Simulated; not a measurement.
# RbLuS2: Wannier functions and tight-binding models, part 4 of 4

Where do the localised orbitals of RbLuS2 sit, how far are they spread, and how do the settings change that? The runs, in order: PBE, anion s p, 6×6×6; PBE, anion s p, 4×4×4; PBE, anion p, 6×6×6; PBE, metal d and anion p, 6×6×6; PBE, metal d, 6×6×6; r2SCAN, anion s p, 6×6×6; r2SCAN, anion p, 6×6×6; r2SCAN, metal d, 6×6×6; HSE06, anion s p, 6×6×6 (level, trial orbitals, Wannier mesh).

Plane waves, PAW; no spin-orbit coupling unless a run is so named. The steps go on from the part before.

### 11 Comparison

| run | functions | total spread (Å²) | invariant part (Å²) | mean spread (Å²) | largest miss of a band (eV) | time |
| --- | --- | --- | --- | --- | --- | --- |
| PBE, anion s p, 6×6×6 | 8 | 19.910 | 18.405 | 2.489 | 0.02 | 5.1 s |
| PBE, anion s p, 4×4×4 | 8 | 18.293 | 16.749 | 2.287 | 0.09 | 3.5 s |
| PBE, anion p, 6×6×6 | 6 | 15.004 | 14.834 | 2.501 | 0.02 | 4.7 s |
| PBE, metal d and anion p, 6×6×6 | 11 | 51.145 | 47.175 | 4.650 | 1.08 | 8.3 s |
| PBE, metal d, 6×6×6 | 5 | 46.697 | 45.060 | 9.339 | 1.06 | 10 s |
| r2SCAN, anion s p, 6×6×6 | 8 | 18.873 | 17.396 | 2.359 | 0.03 | 8.6 s |
| r2SCAN, anion p, 6×6×6 | 6 | 14.766 | 14.605 | 2.461 | 0.03 | 8.4 s |
| r2SCAN, metal d, 6×6×6 | 5 | 45.345 | 43.781 | 9.069 | 1.12 | 17 s |
| HSE06, anion s p, 6×6×6 | 8 | 16.648 | 15.156 | 2.081 | not checked | 8.9 min |

### 12 Summary of results

This closing draws on all 4 parts.

| quantity | value |
| --- | --- |
| total spread, PBE, anion s p, 6×6×6 | 19.91 Å² over 8 functions |
| total spread, PBE, anion s p, 4×4×4 | 18.29 Å² over 8 functions |
| total spread, PBE, anion p, 6×6×6 | 15.00 Å² over 6 functions |
| total spread, PBE, metal d and anion p, 6×6×6 | 51.15 Å² over 11 functions |
| total spread, PBE, metal d, 6×6×6 | 46.70 Å² over 5 functions |
| total spread, r2SCAN, anion s p, 6×6×6 | 18.87 Å² over 8 functions |
| total spread, r2SCAN, anion p, 6×6×6 | 14.77 Å² over 6 functions |
| total spread, r2SCAN, metal d, 6×6×6 | 45.34 Å² over 5 functions |
| total spread, HSE06, anion s p, 6×6×6 | 16.65 Å² over 8 functions |
| centres of the first set | 0.43 to 0.61 Å from the nearest atom |

What this shows: With PBE, anion s p, 6×6×6 the 8 functions move off the atoms, with a mean spread of 2.49 Å²; 92 % of the total is gauge invariant. The total spread goes from 18.29 Å² on 4×4×4 to 19.91 Å² on 6×6×6: finite differences in k understate it on coarse meshes, while the largest miss of a band goes from 0.09 to 0.02 eV. On one set and mesh the functional gives 19.91 (PBE), 18.87 (r2SCAN), 16.65 (HSE06) Å².

Time and hardware: 9 timed runs behind this (inputs of 4 atoms) needed 3.5 s to 8.9 min of wall time each (median 8.4 s), on 4 threads of Arm Neoverse V2. Launch command: `dft run input.yaml --threads 4 --pin off --max-ram 3686MiB --backend cpu --events-out ev --progress --plain --runs-dir out`. The hosts were shared with other jobs. The program was a development build.
